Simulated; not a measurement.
# CHGeP (triplet): PBE, r2SCAN, PBE0, B3LYP, BHLYP over vertical spin and charge gaps and displaced geometries, cc-pVDZ, part 2 of 3

Gaussian basis; cc-pVDZ, all electrons in the functionals.

## (16) PBE0, charge 0, triplet

Input file in.yaml:

```yaml
crystal:
  periodic: [false, false, false]
  atoms:
    - {symbol: C, position_ang: [0.000000, -0.284291, 2.059111]}
    - {symbol: Ge, position_ang: [0.000000, 0.088210, 0.351243]}
    - {symbol: P, position_ang: [0.000000, -0.096781, -1.723012]}
    - {symbol: H, position_ang: [0.000000, 0.004635, 3.097890]}
basis:
  gaussian: {orbitals: cc-pVDZ}
magnetization: {spin_polarized: true, initial_magnetization: 2}
hamiltonian: {xc: {name: PBE0}}
output: {orbitals: {seedname: orbitals}}
```

Started as:

```
> dft run in.yaml --threads 1 --pin off --events-out ev --progress --plain --max-ram 2393MiB
```

Log, shortened:

```text
Functional definition: PBE0
  name "PBE0"
  cite "Adamo & Barone, J. Chem. Phys. 110, 6158 (1999) doi:10.1063/1.478522"
  cite "Perdew, Burke & Ernzerhof, Phys. Rev. Lett. 77, 3865 (1996) doi:10.1103/PhysRevLett.77.3865"
  parent pbe
[...]
698 factors; integrals over basis functions are off by at most 6.5e-4 eV
[...]
mean field -66843.03940323 eV, -2456.4363902292 hartree, gradient 2.9e-5 eV, S^2 2.200610; 2 other end points of the search recorded, 0 dependent functions left out
reference -66843.03942507 eV, -2456.4363910318 hartree; 28, 26 occupied and 36, 38 virtual orbitals, 698 factors
Total energy: -66843.03942507 eV, -2456.4363910318 hartree
```

Run time: 4.7 s. Hardware: 1 thread of Arm Neoverse V2, shared host.

From the report: ⟨S²⟩ of the determinant 2.201 (pure triplet: 2.00).

Orbitals, density, ELF and potential are computed afterwards from the orbital file.

Frontier orbitals at PBE0/cc-pVDZ (alpha spin), with the share of their density that lies nearest to each atom:

```
orbital  energy (eV)                     lies on
 HOMO-1        -7.22   P3 71 %; C1 19 %; Ge2 8 %
   HOMO        -7.05   P3 66 %; C1 24 %; Ge2 6 %
   LUMO        -1.49  Ge2 51 %; P3 28 %; C1 17 %
```

ELF in a plane through or near 4 of the atoms.

Ten even steps from '0' (0.00) to '9' (1.00):
```
0000000000000000000000000000
0000000000000000000000000000
0000012211100001211000000000
0000234432211113442000000000
0002456653332235664100000000
0013678765553346774100000000
0015788776643357875320000000
0126885457532258667774000000
0137862427423247338998300000
0148845727246336449999510000
0148945717264537249999510000
0148971127247427669999510000
0137897566313237558998300000
0026888766532346434775100000
0014777654654555321221000000
0002556433566553110000000000
0001233222455542100000000000
0000011111234321000000000000
0000000000112110000000000000
0000000000000000000000000000
```
The map spans 10.5 Å across and 5.6 Å up, centred on the molecule. Atoms in the plane (x, y in Å): C1 (1.1, 0.2), Ge2 (-0.6, -0.2), P3 (-2.7, 0.0), H4 (2.2, -0.1).

log10 of the density (e/Å³) in the same plane.

Ten even steps from '0' (-4.0) to '9' (2.2):
```
0000111111111111110000000000
0001122222222222221100000000
0012223333222223322210000000
0112333333333333333221000000
0123344444444444443321000000
0223445554444445554332100000
1234455555555555555443210000
1234556665555556666543210000
1234567766667666776654220000
1334568976679766876654320000
1334568866689866776654320000
1234566666679766666654320000
1234556655667665555543210000
1234455555556555544443210000
1223444544555544443332100000
0123344444444444333221100000
0112333333344333322211000000
0011222333333332221100000000
0001122222222222111000000000
0000011112222221100000000000
```
The map spans 10.5 Å across and 5.6 Å up, centred on the molecule. Atoms in the plane (x, y in Å): C1 (1.1, 0.2), Ge2 (-0.6, -0.2), P3 (-2.7, 0.0), H4 (2.2, -0.1).

On the surface of density 0.002 e/bohr³ the electrostatic potential runs from -0.30 V near C1 to 1.45 V near H4.

The spin density lies nearest to C1 41 %; P3 39 %; Ge2 16 % (beta excess).

## (17) PBE0, charge 0, singlet

Changes to in.yaml since step 16:

```diff
@@ -9,3 +9,3 @@
   gaussian: {orbitals: cc-pVDZ}
-magnetization: {spin_polarized: true, initial_magnetization: 2}
+magnetization: {spin_polarized: true, initial_magnetization: 0}
 hamiltonian: {xc: {name: PBE0}}
```

Launched as before.

Log, shortened:

```text
Functional definition: PBE0
  name "PBE0"
  cite "Adamo & Barone, J. Chem. Phys. 110, 6158 (1999) doi:10.1063/1.478522"
  cite "Perdew, Burke & Ernzerhof, Phys. Rev. Lett. 77, 3865 (1996) doi:10.1103/PhysRevLett.77.3865"
  parent pbe
[...]
698 factors; integrals over basis functions are off by at most 6.5e-4 eV
[...]
mean field -66842.64957968 eV, -2456.4220644781 hartree, gradient 8.7e-6 eV, S^2 1.081339; 11 other end points of the search recorded, 0 dependent functions left out
reference -66842.64960095 eV, -2456.4220652599 hartree; 27, 27 occupied and 37, 37 virtual orbitals, 698 factors
Total energy: -66842.64960095 eV, -2456.4220652599 hartree
```

It took 31 s on 1 thread of Arm Neoverse V2, shared host.

From the report: ⟨S²⟩ of the determinant 1.081 (pure singlet: 0.00). The determinant is far from a pure spin state, so its energy mixes those of several spin states (harmless only where they are near-degenerate, as at dissociation).

From charge 0, triplet: +9.0 kcal/mol.

## (18) PBE0, charge 0, quintet

Changes to in.yaml since step 17:

```diff
@@ -9,4 +9,4 @@
   gaussian: {orbitals: cc-pVDZ}
-magnetization: {spin_polarized: true, initial_magnetization: 0}
+magnetization: {spin_polarized: true, initial_magnetization: 4}
 hamiltonian: {xc: {name: PBE0}}
-output: {orbitals: {seedname: orbitals}}
+output: {forces: true, orbitals: {seedname: orbitals}}
```

The command is unchanged.

Log:

```text
Functional definition: PBE0
  name "PBE0"
  cite "Adamo & Barone, J. Chem. Phys. 110, 6158 (1999) doi:10.1063/1.478522"
  cite "Perdew, Burke & Ernzerhof, Phys. Rev. Lett. 77, 3865 (1996) doi:10.1103/PhysRevLett.77.3865"
  parent pbe
  parameter a = 0.25
  parameter kappa = 0.804
  parameter beta = 0.06672455060314922
  exchange = (1 - a)*pbe_x(kappa = kappa, mu = beta*pi^2/3) + a*exact_x
  correlation = pbe_c(beta = beta)
698 factors; integrals over basis functions are off by at most 6.5e-4 eV
mean field evaluation 1: about -66834.3075 eV, gradient 2.8e1 eV
mean field evaluation 2: about -66808.7365 eV, gradient 5.8e1 eV
mean field evaluation 4: about -66839.2426 eV, gradient 6.3e0 eV
mean field evaluation 8: about -66839.6633 eV, gradient 4.0e-1 eV
mean field evaluation 16: about -66839.7030 eV, gradient 4.0e-3 eV
mean field evaluation 32: about -66839.9997 eV, gradient 1.6e-1 eV
mean field evaluation 64: about -66839.9577 eV, gradient 2.9e-1 eV
mean field -66840.00276276 eV, -2456.3247957503 hartree, gradient 3.7e-6 eV, S^2 6.069507; 5 other end points of the search recorded, 0 dependent functions left out
the calculation of the forces begins
reference -66840.00278600 eV, -2456.3247966043 hartree; 29, 25 occupied and 35, 39 virtual orbitals, 698 factors
Total energy: -66840.00278600 eV, -2456.3247966043 hartree
Atom 0 at     0.000000    -0.284291     2.059111 Å, force     0.000000    -2.017948     2.958311 eV/Å
Atom 1 at     0.000000     0.088210     0.351243 Å, force    -0.000000     3.460348    -0.038971 eV/Å
Atom 2 at     0.000000    -0.096781    -1.723012 Å, force     0.000000    -1.427925    -3.290642 eV/Å
Atom 3 at     0.000000     0.004635     3.097890 Å, force     0.000000    -0.014475     0.371303 eV/Å
Dipole moment:    -0.000000    -0.097766     0.302696 e Å
```

Wall time 14 s (1 thread of Arm Neoverse V2, shared host).

From the report: ⟨S²⟩ of the determinant 6.070 (pure quintet: 6.00).

From charge 0, triplet: +70.0 kcal/mol.

The fields below are evaluated on a grid from the run's orbitals.

Frontier orbitals at PBE0/cc-pVDZ (alpha spin), with the share of their density that lies nearest to each atom:

```
orbital  energy (eV)                     lies on
   HOMO        -3.92  Ge2 50 %; P3 28 %; C1 18 %
   LUMO        -0.99  Ge2 60 %; P3 21 %; C1 16 %
```

ELF in a plane through or near 4 of the atoms.

Ten even steps from '0' (0.00) to '9' (1.00):
```
0000000000000000000000000000
0000000000000000000000000000
0000122100000000011000000000
0002444210000001232100000000
0014676421110012554200000000
0136888642221124675210000000
0147998654432246776421000000
0258995346521257567774100000
0258972427423257338998300000
0258845727246336449999510000
0247845727264527349999510000
0136871126247426679999510000
0025886564323224568998300000
0014788752433331235775000000
0002577531466640011231000000
0001345310478740000000000000
0000122100378850000000000000
0000000000268751000000000000
0000000000147641000000000000
0000000000024320000000000000
```
The map spans 10.5 Å across and 5.6 Å up, centred on the molecule. Atoms in the plane (x, y in Å): C1 (1.1, 0.2), Ge2 (-0.6, -0.2), P3 (-2.7, 0.0), H4 (2.2, -0.1).

On the surface of density 0.002 e/bohr³ the electrostatic potential runs from -0.39 to 1.59 V.

The spin density lies nearest to C1 38 %; P3 38 %; Ge2 20 %.

## (19) PBE0, charge 1, doublet

Changes to in.yaml since step 18:

```diff
@@ -9,4 +9,5 @@
   gaussian: {orbitals: cc-pVDZ}
-magnetization: {spin_polarized: true, initial_magnetization: 4}
+total_charge: 1
+magnetization: {spin_polarized: true, initial_magnetization: 1}
 hamiltonian: {xc: {name: PBE0}}
-output: {forces: true, orbitals: {seedname: orbitals}}
+output: {orbitals: {seedname: orbitals}}
```

Same command.

Log, shortened:

```text
Functional definition: PBE0
  name "PBE0"
  cite "Adamo & Barone, J. Chem. Phys. 110, 6158 (1999) doi:10.1063/1.478522"
  cite "Perdew, Burke & Ernzerhof, Phys. Rev. Lett. 77, 3865 (1996) doi:10.1103/PhysRevLett.77.3865"
  parent pbe
[...]
698 factors; integrals over basis functions are off by at most 6.5e-4 eV
[...]
mean field -66834.23012522 eV, -2456.1126552334 hartree, gradient 5.6e-6 eV, S^2 1.561420; 11 other end points of the search recorded, 0 dependent functions left out
reference -66834.23014597 eV, -2456.1126559961 hartree; 27, 26 occupied and 37, 38 virtual orbitals, 698 factors
Total energy: -66834.23014597 eV, -2456.1126559961 hartree
```

Wall time 22 s (1 thread of Arm Neoverse V2, shared host).

From the report: ⟨S²⟩ of the determinant 1.561 (pure doublet: 0.75). The determinant is far from a pure spin state, so its energy mixes those of several spin states (harmless only where they are near-degenerate, as at dissociation).

From charge 0, triplet: +203.1 kcal/mol.

## (20) PBE0, charge 1, quartet

Changes to in.yaml since step 19:

```diff
@@ -10,3 +10,3 @@
 total_charge: 1
-magnetization: {spin_polarized: true, initial_magnetization: 1}
+magnetization: {spin_polarized: true, initial_magnetization: 3}
 hamiltonian: {xc: {name: PBE0}}
```

The command is unchanged.

Log, shortened:

```text
Functional definition: PBE0
  name "PBE0"
  cite "Adamo & Barone, J. Chem. Phys. 110, 6158 (1999) doi:10.1063/1.478522"
  cite "Perdew, Burke & Ernzerhof, Phys. Rev. Lett. 77, 3865 (1996) doi:10.1103/PhysRevLett.77.3865"
  parent pbe
[...]
698 factors; integrals over basis functions are off by at most 6.5e-4 eV
[...]
mean field -66834.02783108 eV, -2456.1052210612 hartree, gradient 6.3e-6 eV, S^2 3.857996; 1 other end points of the search recorded, 0 dependent functions left out
reference -66834.02785238 eV, -2456.1052218440 hartree; 28, 25 occupied and 36, 39 virtual orbitals, 698 factors
Total energy: -66834.02785238 eV, -2456.1052218440 hartree
```

Run time: 7.5 s. Hardware: 1 thread of Arm Neoverse V2, shared host.

From the report: ⟨S²⟩ of the determinant 3.858 (pure quartet: 3.75).

From charge 0, triplet: +207.8 kcal/mol.

## (21) PBE0, displaced geometry v1

Input file in.yaml:

```yaml
crystal:
  periodic: [false, false, false]
  atoms:
    - {symbol: C, position_ang: [0.002337, -0.214079, 1.135024]}
    - {symbol: Ge, position_ang: [0.001504, 0.142280, -0.583997]}
    - {symbol: P, position_ang: [0.049468, 0.016599, -2.700865]}
    - {symbol: H, position_ang: [-0.053309, 0.055200, 2.149839]}
basis:
  gaussian: {orbitals: cc-pVDZ}
magnetization: {spin_polarized: true, initial_magnetization: 2}
hamiltonian: {xc: {name: PBE0}}
output: {forces: true, orbitals: {seedname: orbitals}}
```

Launched as before.

Log:

```text
Functional definition: PBE0
  name "PBE0"
  cite "Adamo & Barone, J. Chem. Phys. 110, 6158 (1999) doi:10.1063/1.478522"
  cite "Perdew, Burke & Ernzerhof, Phys. Rev. Lett. 77, 3865 (1996) doi:10.1103/PhysRevLett.77.3865"
  parent pbe
  parameter a = 0.25
  parameter kappa = 0.804
  parameter beta = 0.06672455060314922
  exchange = (1 - a)*pbe_x(kappa = kappa, mu = beta*pi^2/3) + a*exact_x
  correlation = pbe_c(beta = beta)
698 factors; integrals over basis functions are off by at most 6.2e-4 eV
mean field evaluation 1: about -66829.9549 eV, gradient 4.5e1 eV
mean field evaluation 2: about -66748.9796 eV, gradient 9.5e1 eV
mean field evaluation 4: about -66838.7853 eV, gradient 2.3e1 eV
mean field evaluation 8: about -66842.9502 eV, gradient 8.3e-1 eV
mean field evaluation 16: about -66843.0063 eV, gradient 7.0e-3 eV
mean field evaluation 32: about -66842.8140 eV, gradient 1.3e0 eV
mean field -66843.00631937 eV, -2456.4351744197 hartree, gradient 2.8e-5 eV, S^2 2.214770; 2 other end points of the search recorded, 0 dependent functions left out
the calculation of the forces begins
reference -66843.00634123 eV, -2456.4351752232 hartree; 28, 26 occupied and 36, 38 virtual orbitals, 698 factors
Total energy: -66843.00634123 eV, -2456.4351752232 hartree
Atom 0 at     0.002337    -0.214079     1.135024 Å, force     0.086135    -0.424214    -1.696348 eV/Å
Atom 1 at     0.001504     0.142280    -0.583997 Å, force    -0.003196     0.025064    -0.281877 eV/Å
Atom 2 at     0.049468     0.016599    -2.700865 Å, force    -0.004151    -0.010513     0.499178 eV/Å
Atom 3 at    -0.053309     0.055200     2.149839 Å, force    -0.078789     0.409663     1.479048 eV/Å
Dipole moment:    -0.012510     0.073988     0.221954 e Å
```

It took 5.5 s on 1 thread of Arm Neoverse V2, shared host.

From the report: ⟨S²⟩ of the determinant 2.215 (pure triplet: 2.00).

From charge 0, triplet: +0.8 kcal/mol.

## (22) PBE0, displaced geometry v2

Input file in.yaml:

```yaml
crystal:
  periodic: [false, false, false]
  atoms:
    - {symbol: C, position_ang: [0.126167, -0.282434, 2.050797]}
    - {symbol: Ge, position_ang: [-0.038707, 0.098441, 0.354523]}
    - {symbol: P, position_ang: [0.037914, -0.118974, -1.727912]}
    - {symbol: H, position_ang: [0.121022, -0.072828, 3.111204]}
basis:
  gaussian: {orbitals: cc-pVDZ}
magnetization: {spin_polarized: true, initial_magnetization: 2}
hamiltonian: {xc: {name: PBE0}}
output: {forces: true, orbitals: {seedname: orbitals}}
```

Launched as before.

Log:

```text
Functional definition: PBE0
  name "PBE0"
  cite "Adamo & Barone, J. Chem. Phys. 110, 6158 (1999) doi:10.1063/1.478522"
  cite "Perdew, Burke & Ernzerhof, Phys. Rev. Lett. 77, 3865 (1996) doi:10.1103/PhysRevLett.77.3865"
  parent pbe
  parameter a = 0.25
  parameter kappa = 0.804
  parameter beta = 0.06672455060314922
  exchange = (1 - a)*pbe_x(kappa = kappa, mu = beta*pi^2/3) + a*exact_x
  correlation = pbe_c(beta = beta)
698 factors; integrals over basis functions are off by at most 6.2e-4 eV
mean field evaluation 1: about -66831.0166 eV, gradient 4.3e1 eV
mean field evaluation 2: about -66757.4314 eV, gradient 9.1e1 eV
mean field evaluation 4: about -66839.5894 eV, gradient 2.0e1 eV
mean field evaluation 8: about -66842.9870 eV, gradient 7.8e-1 eV
mean field evaluation 16: about -66843.0389 eV, gradient 6.2e-3 eV
mean field evaluation 32: about -66842.8333 eV, gradient 1.4e0 eV
mean field -66843.03887209 eV, -2456.4363707102 hartree, gradient 2.5e-5 eV, S^2 2.208493; 2 other end points of the search recorded, 0 dependent functions left out
the calculation of the forces begins
reference -66843.03889408 eV, -2456.4363715184 hartree; 28, 26 occupied and 36, 38 virtual orbitals, 698 factors
Total energy: -66843.03889408 eV, -2456.4363715184 hartree
Atom 0 at     0.126167    -0.282434     2.050797 Å, force     0.056188    -0.163602    -0.124365 eV/Å
Atom 1 at    -0.038707     0.098441     0.354523 Å, force     0.003073     0.061822    -0.064261 eV/Å
Atom 2 at     0.037914    -0.118974    -1.727912 Å, force    -0.017211    -0.003123    -0.067470 eV/Å
Atom 3 at     0.121022    -0.072828     3.111204 Å, force    -0.042051     0.104903     0.256097 eV/Å
Dipole moment:    -0.017999     0.075725     0.245640 e Å
```

Run time: 5.5 s. Hardware: 1 thread of Arm Neoverse V2, shared host.

From the report: ⟨S²⟩ of the determinant 2.208 (pure triplet: 2.00).

From charge 0, triplet: 0.0 kcal/mol.

The fields below are evaluated on a grid from the run's orbitals.

Frontier orbitals at PBE0/cc-pVDZ (alpha spin), with the share of their density that lies nearest to each atom:

```
orbital  energy (eV)                     lies on
   HOMO        -7.05   P3 66 %; C1 24 %; Ge2 6 %
   LUMO        -1.65  Ge2 50 %; P3 29 %; C1 17 %
```

ELF in a plane through or near 4 of the atoms.

Values, 10 rows by 14 columns:
```
0.00 0.00 0.00 0.00 0.01 0.05 0.09 0.04 0.00 0.00 0.00 0.00 0.00 0.00
0.00 0.00 0.08 0.15 0.12 0.29 0.46 0.29 0.06 0.01 0.00 0.00 0.00 0.00
0.00 0.06 0.48 0.57 0.35 0.59 0.63 0.57 0.24 0.07 0.03 0.00 0.00 0.00
0.00 0.27 0.83 0.85 0.62 0.50 0.20 0.48 0.50 0.43 0.65 0.08 0.00 0.00
0.01 0.43 0.92 0.19 0.29 0.22 0.72 0.28 0.59 0.93 0.99 0.50 0.00 0.00
0.01 0.44 0.89 0.56 0.26 0.28 0.65 0.38 0.80 0.96 0.99 0.56 0.00 0.00
0.01 0.30 0.88 0.46 0.56 0.60 0.22 0.61 0.65 0.76 0.79 0.14 0.00 0.00
0.00 0.12 0.66 0.81 0.70 0.50 0.35 0.46 0.75 0.43 0.08 0.00 0.00 0.00
0.00 0.01 0.25 0.45 0.37 0.20 0.11 0.17 0.43 0.22 0.02 0.00 0.00 0.00
0.00 0.00 0.02 0.07 0.07 0.03 0.02 0.02 0.04 0.01 0.00 0.00 0.00 0.00
```
The map spans 10.5 Å across and 5.6 Å up, centred on the molecule. Atoms in the plane (x, y in Å): C1 (1.1, -0.2), Ge2 (-0.6, 0.2), P3 (-2.7, -0.1), H4 (2.2, 0.0).

log10 of the density (e/Å³) in the same plane.

Ten even steps from '0' (-4.0) to '9' (2.2):
```
0000011112222221110000000000
0001112222222222211000000000
0011222333333332221100000000
0112333333444433322211000000
0123334444444444333221000000
1223444444555554443332100000
1234455555556555544443210000
1234556655667665555543210000
1234566666679866666654320000
1334568866689866776654321000
1334568976678766886654320000
1234567866667666776654320000
1234556665555556665543210000
1234455555555555555443210000
1223445554444444554332100000
0123344444443344443321100000
0112333333333333333221000000
0012223333222222322210000000
0001122222222222221100000000
0000111111111111110000000000
```
The map spans 10.5 Å across and 5.6 Å up, centred on the molecule. Atoms in the plane (x, y in Å): C1 (1.1, -0.2), Ge2 (-0.6, 0.2), P3 (-2.7, -0.1), H4 (2.2, 0.0).

On the surface of density 0.002 e/bohr³ the electrostatic potential runs from -0.30 V near C1 to 1.44 V near H4.

The spin density lies nearest to P3 39 %; C1 39 %; Ge2 17 % (beta excess).

## (23) B3LYP, charge 0, triplet

Input file in.yaml:

```yaml
crystal:
  periodic: [false, false, false]
  atoms:
    - {symbol: C, position_ang: [0.000000, -0.284291, 2.059111]}
    - {symbol: Ge, position_ang: [0.000000, 0.088210, 0.351243]}
    - {symbol: P, position_ang: [0.000000, -0.096781, -1.723012]}
    - {symbol: H, position_ang: [0.000000, 0.004635, 3.097890]}
basis:
  gaussian: {orbitals: cc-pVDZ}
magnetization: {spin_polarized: true, initial_magnetization: 2}
hamiltonian: {xc: {name: B3LYP}}
```

The command is unchanged.

Log, shortened:

```text
Functional definition: B3LYP
  name "B3LYP"
  cite "Stephens, Devlin, Chabalowski & Frisch, J. Phys. Chem. 98, 11623 (1994) doi:10.1021/j100096a001"
  cite "Becke, Phys. Rev. A 38, 3098 (1988) doi:10.1103/PhysRevA.38.3098"
  cite "Lee, Yang & Parr, Phys. Rev. B 37, 785 (1988) doi:10.1103/PhysRevB.37.785"
  cite "Vosko, Wilk & Nusair, Can. J. Phys. 58, 1200 (1980) doi:10.1139/p80-159"
[...]
698 factors; integrals over basis functions are off by at most 6.5e-4 eV
[...]
mean field -66856.65807358 eV, -2456.9368671336 hartree, gradient 2.9e-5 eV, S^2 2.137787; 2 other end points of the search recorded, 0 dependent functions left out
reference -66856.65827948 eV, -2456.9368747003 hartree; 28, 26 occupied and 36, 38 virtual orbitals, 698 factors
Total energy: -66856.65827948 eV, -2456.9368747003 hartree
```

Run time: 4.6 s. Hardware: 1 thread of Arm Neoverse V2, shared host.

From the report: ⟨S²⟩ of the determinant 2.138 (pure triplet: 2.00).

## (24) B3LYP, charge 0, singlet

Changes to in.yaml since step 23:

```diff
@@ -9,3 +9,3 @@
   gaussian: {orbitals: cc-pVDZ}
-magnetization: {spin_polarized: true, initial_magnetization: 2}
+magnetization: {spin_polarized: true, initial_magnetization: 0}
 hamiltonian: {xc: {name: B3LYP}}
```

The command is unchanged.

Log, shortened:

```text
Functional definition: B3LYP
  name "B3LYP"
  cite "Stephens, Devlin, Chabalowski & Frisch, J. Phys. Chem. 98, 11623 (1994) doi:10.1021/j100096a001"
  cite "Becke, Phys. Rev. A 38, 3098 (1988) doi:10.1103/PhysRevA.38.3098"
  cite "Lee, Yang & Parr, Phys. Rev. B 37, 785 (1988) doi:10.1103/PhysRevB.37.785"
  cite "Vosko, Wilk & Nusair, Can. J. Phys. 58, 1200 (1980) doi:10.1139/p80-159"
[...]
698 factors; integrals over basis functions are off by at most 6.5e-4 eV
[...]
mean field -66856.34296973 eV, -2456.9252872807 hartree, gradient 3.2e-6 eV, S^2 1.051404; 13 other end points of the search recorded, 0 dependent functions left out
reference -66856.34317489 eV, -2456.9252948202 hartree; 27, 27 occupied and 37, 37 virtual orbitals, 698 factors
Total energy: -66856.34317489 eV, -2456.9252948202 hartree
```

Wall time 34 s (1 thread of Arm Neoverse V2, shared host).

From the report: ⟨S²⟩ of the determinant 1.051 (pure singlet: 0.00). The determinant is far from a pure spin state, so its energy mixes those of several spin states (harmless only where they are near-degenerate, as at dissociation).

From charge 0, triplet: +7.3 kcal/mol.

## (25) B3LYP, charge 0, quintet

Changes to in.yaml since step 24:

```diff
@@ -9,3 +9,3 @@
   gaussian: {orbitals: cc-pVDZ}
-magnetization: {spin_polarized: true, initial_magnetization: 0}
+magnetization: {spin_polarized: true, initial_magnetization: 4}
 hamiltonian: {xc: {name: B3LYP}}
```

Same command.

Log, shortened:

```text
Functional definition: B3LYP
  name "B3LYP"
  cite "Stephens, Devlin, Chabalowski & Frisch, J. Phys. Chem. 98, 11623 (1994) doi:10.1021/j100096a001"
  cite "Becke, Phys. Rev. A 38, 3098 (1988) doi:10.1103/PhysRevA.38.3098"
  cite "Lee, Yang & Parr, Phys. Rev. B 37, 785 (1988) doi:10.1103/PhysRevB.37.785"
  cite "Vosko, Wilk & Nusair, Can. J. Phys. 58, 1200 (1980) doi:10.1139/p80-159"
[...]
698 factors; integrals over basis functions are off by at most 6.5e-4 eV
[...]
mean field -66853.46596047 eV, -2456.8195591404 hartree, gradient 3.3e-6 eV, S^2 6.052452; 6 other end points of the search recorded, 0 dependent functions left out
reference -66853.46617252 eV, -2456.8195669331 hartree; 29, 25 occupied and 35, 39 virtual orbitals, 698 factors
Total energy: -66853.46617252 eV, -2456.8195669331 hartree
```

Wall time 15 s (1 thread of Arm Neoverse V2, shared host).

From the report: ⟨S²⟩ of the determinant 6.052 (pure quintet: 6.00).

From charge 0, triplet: +73.6 kcal/mol.

(Part 2 of 3 ends here.)
